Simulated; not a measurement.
# In in [Kr] 4d10 5s2 5p1: an all-electron calculation

What are the levels of neutral indium, how large are its shells, and how does its energy divide?

Method: scalar-relativistic Kohn-Sham, LDA (Slater exchange, Perdew-Wang correlation), spin-polarised, spherical densities, finite nucleus; open shells are filled with parallel spins first. Code: a radial shooting solver on a logarithmic mesh, Libxc functionals.

**Measured values to compare with.**

From NIST: ionisation energy of In 5.78636 eV.

The runs below are set against these values where they give the same quantity.

### 1 The system

| Quantity | Value |
| --- | --- |
| element | indium (Z = 49) |
| charge | 0 |
| electrons | 49 |
| configuration | [Kr] 4d10 5s2 5p1 |
| nuclear rms radius | 4.6156 fm |

The outer shells:

In
```
[Kr] core
4d [↑↓][↑↓][↑↓][↑↓][↑↓]
5s [↑↓]
5p [↑ ][  ][  ]
```

In the logs a row gives level, spin channel, occupation and eigenvalue; Etot, Ekin, Encl (electron-nucleus), Eh (Hartree) and Exc are energies, all in hartree; err is the last residual, it the number of iterations.

### 2 The run

The run's settings:

```text
Z 49
configuration [Kr] 4d10 5s2 5p1 6s0 4f0
relativity scalar-relativistic
functional lda,pw
spin polarised
nucleus finite rms 4.6156 fm
c 137.035999084
```

Run with:

```sh
$ python run_ks.py task.json out
```

The same process makes all the runs of this session.

Output:

```text
1s      1   1.0000       -1018.67189190
2s      1   1.0000        -152.55855832
2p      1   3.0000        -137.02150605
3s      1   1.0000         -28.92827815
3p      1   3.0000         -23.83896852
3d      1   5.0000         -15.91109037
4s      1   1.0000          -4.38864655
4p      1   3.0000          -2.86703311
4d      1   5.0000          -0.68751159
5s      1   1.0000          -0.31845750
5p      1   1.0000          -0.10659058
6s      1   0.0000          -0.01436791
4f      1   0.0000           0.00027128
1s      2   1.0000       -1018.67144254
2s      2   1.0000        -152.55844562
2p      2   3.0000        -137.02123869
3s      2   1.0000         -28.92793692
3p      2   3.0000         -23.83859421
3d      2   5.0000         -15.91077033
4s      2   1.0000          -4.38800045
4p      2   3.0000          -2.86621634
4d      2   5.0000          -0.68474739
5s      2   1.0000          -0.30116437
5p      2   0.0000          -0.08786015
6s      2   0.0000          -0.01009474
4f      2   0.0000           0.00027128
Etot -5876.3104505545525
Ekin 6122.959958516452
Encl -14213.46872420533
Eh 2368.4603573806457
Exc -154.26204224632036
err 3.761782964522636e-09
it 14
```

Residual by iteration: 2.0e+00, 1.3e+00, 2.7e-01, 3.0e-02, 1.1e-02, 9.8e-03, 5.7e-03, 2.3e-04, 1.3e-04, 4.3e-05, 9.5e-07, 9.4e-08, 3.8e-09, 3.8e-09.

### 3 Orbitals and density

From the orbitals of this run (lengths in bohr):

```
  level  occupation  energy (eV)      <r>  outermost maximum (interpolated)  90 % within  nodes
  1s up           1       -27719  0.02974                            0.0192       0.0534      0
1s down           1       -27719  0.02974                            0.0192       0.0534      0
  2s up           1      -4151.3   0.1286                             0.109        0.199      1
2s down           1      -4151.3   0.1286                             0.109        0.199      1
  2p up           3      -3728.5   0.1122                            0.0869        0.183      0
2p down           3      -3728.5   0.1122                            0.0869        0.183      0
  3s up           1      -787.18   0.3492                             0.316        0.514      2
3s down           1      -787.17   0.3492                             0.316        0.514      2
  3p up           3      -648.69   0.3476                             0.309        0.523      1
3p down           3      -648.68   0.3476                             0.309        0.523      1
  3d up           5      -432.96   0.3246                             0.258        0.512      0
3d down           5      -432.95   0.3246                             0.258        0.512      0
  4s up           1      -119.42   0.8476                             0.769         1.23      3
4s down           1      -119.40   0.8476                             0.769         1.23      3
  4p up           3      -78.016   0.9217                             0.815         1.36      2
4p down           3      -77.994   0.9215                             0.815         1.36      2
  4d up           5      -18.708    1.187                             0.931         1.88      1
4d down           5      -18.633    1.183                             0.931         1.87      1
  5s up           1       -8.666    2.600                              2.15         3.90      4
5s down           1       -8.195    2.586                              2.14         3.88      4
  5p up           1       -2.900    3.643                              2.84         5.67      3
5p down           0       -2.391    3.719                              2.82         5.86      3
  6s up           0       -0.391    9.059                              7.30         13.9      5
6s down           0       -0.275    9.951                              7.81         15.5      5
```

Radial density 4πr²ρ:

```
r (bohr)  4πr²ρ (e/bohr)
 0.00121           2.016
 0.00198           4.718
 0.00323           10.39
 0.00526           21.18
 0.00863           38.46
  0.0141           56.67
  0.0229           62.68
  0.0376           54.81
  0.0613           65.49
  0.0998           79.52
   0.164           55.89
   0.267           65.49
   0.435           32.83
   0.714           21.07
    1.16           14.12
    1.90           3.535
    3.11           1.010
    5.07          0.1792
    8.26         0.01036
```

Electron localisation function: r (bohr), ELF and a bar.

```
  0.00103  1.00 ##############################
  0.00167  1.00 ##############################
  0.00275  1.00 ##############################
  0.00448  1.00 ##############################
  0.00730  1.00 ##############################
   0.0120  0.99 ##############################
   0.0195  0.94 ############################
   0.0318  0.55 ################
   0.0522  0.36 ###########
   0.0851  0.74 ######################
    0.139  0.47 ##############
    0.228  0.54 ################
    0.371  0.71 #####################
    0.604  0.25 #######
    0.992  0.75 ######################
     1.62  0.34 ##########
     2.63  0.40 ############
     4.32  0.46 ##############
     7.04  0.07 ##
```

Slater integrals of the outer shells (eV):

```
integral  shells  value
      F0  5p, 5p  6.783
      F2  5p, 5p  3.487
      F0  5p, 5s  7.781
      G1  5p, 5s  4.685
      F0  5p, 4d  8.811
      F2  5p, 4d  1.995
      G1  5p, 4d  0.734
      G3  5p, 4d  0.600
      F0  5p, 4p  8.955
      F2  5p, 4p  1.463
```

X-ray form factor f at sin θ/λ (1/Å): 0.05: 48.00, 0.15: 42.62, 0.25: 36.72, 0.4: 29.24, 0.6: 22.58, 1: 16.01, 1.5: 10.50.

### 4 What came out

| quantity | value |
| --- | --- |
| total energy | -5876.31045 hartree |
| exchange-correlation share of it | 2.63 % |
| −T/E | 1.0420 |
| highest occupied level | 5p up, -2.900 eV |
| most extended occupied level | 5p up, <r> = 3.64 bohr |
| radius at density 0.001 e/bohr³ | 4.62 bohr |
| maxima of the radial density | 4 |
| ionisation energy, NIST | 5.786 (exp.) eV |

**Reading.** 5 principal shells are occupied and 4 maxima appear in the radial density; where shells overlap, one shows as a shoulder or not at all. −T/E is 1.042: with relativity the kinetic term as defined here no longer equals −E. The top level binds by 2.900 eV, 50 % of the NIST ionisation energy of 5.786 eV; the potential of a semilocal functional falls off too fast, so its top eigenvalue is too shallow. Open shells are spherical and high-spin; term and fine-structure splittings are not resolved. Spin-orbit splitting is averaged out at the scalar-relativistic level.

Timing: the run behind this took 0.29 s of wall time on one thread (processor not recorded).
